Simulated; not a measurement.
# MgSe: a line through a two-coordinate scan

Method: DFT PBEsol, scalar-relativistic, plane waves, PAW.

## (1) The system as given

It takes space group Fm-3m (No. 225, cubic). The conventional cell has a = 5.451 Å, b = 5.451 Å, c = 5.451 Å, α = 90.00°, β = 90.00°, γ = 90.00°. Mg (site symmetry m-3m) has 6 Se at 2.73 Å as nearest neighbours. Around Se (site symmetry m-3m) lie 6 Mg at 2.73 Å.

Coordinates:

```
Mg Se
1.0
     0.00000    2.72550    2.72550
     2.72550    0.00000    2.72550
     2.72550    2.72550    0.00000
Mg Se
1 1
Direct
  0.00000 0.00000 0.00000
  0.50000 0.50000 0.50000
```

It is the result of an earlier relaxation at this level (volume 20.25 Å³/atom; gap on the mesh: 1.77 eV).

## (2) Plan of the line


- amplitude of mode 4 (75 cm⁻¹), largest displacement: 11 values from −0.417 to 0.417 Å
- amplitude of mode 5 (75 cm⁻¹), largest displacement: 11 values from −0.417 to 0.417 Å

Nothing else is relaxed (the cell and all other modes fixed). Energies count from the relaxed high-symmetry cell. Points are written as (first, second).

The modes come from a phonon run on the reference cell, made beforehand.

The patterns, per unit of each coordinate (Å):

| atom | x1 | y1 | z1 | x2 | y2 | z2 |
| --- | --- | --- | --- | --- | --- | --- |
| Mg1 | 0.000 | 1.000 | 0.000 | 0.000 | 0.000 | 1.000 |
| Mg2 | 0.000 | -1.000 | 0.000 | 0.000 | 0.000 | -1.000 |
| Se3 | 0.000 | -0.859 | 0.000 | 0.000 | 0.000 | -0.859 |
| Se4 | 0.000 | 0.859 | 0.000 | 0.000 | 0.000 | 0.859 |

## (3) The run at (−0.334 Å, −0.334 Å)

input.yaml reads:

```yaml
crystal:
  lattice:
    - [0.0, -2.7255, -2.7255]
    - [0.0, 2.7255, -2.7255]
    - [5.451, 0.0, 0.0]
  atoms:
    - { symbol: Mg, position: [0.6223995597, 0.5, 0.5] }
    - { symbol: Mg, position: [-0.1223995597, 0.0, 0.0] }
    - { symbol: Se, position: [0.3948656976, 0.5, 0.0] }
    - { symbol: Se, position: [0.1051343024, 0.0, 0.5] }
basis:
  ecutwfc: 520.0
kpoints:
  mp_grid: { grid: [8, 8, 6] }
hamiltonian:
  xc: pbesol
scf:
  occupations: { method: gaussian, width: 0.05 }
output:
  forces: true
  stress: true
  eigenvalues: true
```

Started as:

```console
dft run input.yaml --threads 1 --pin off --max-ram 2048MiB --backend cpu --events-out ev --progress --plain --runs-dir out
```

What time and memory should one allow on 1 thread of Arm Neoverse V2, shared host?

About 14 s, with a peak of 0.5 GiB.
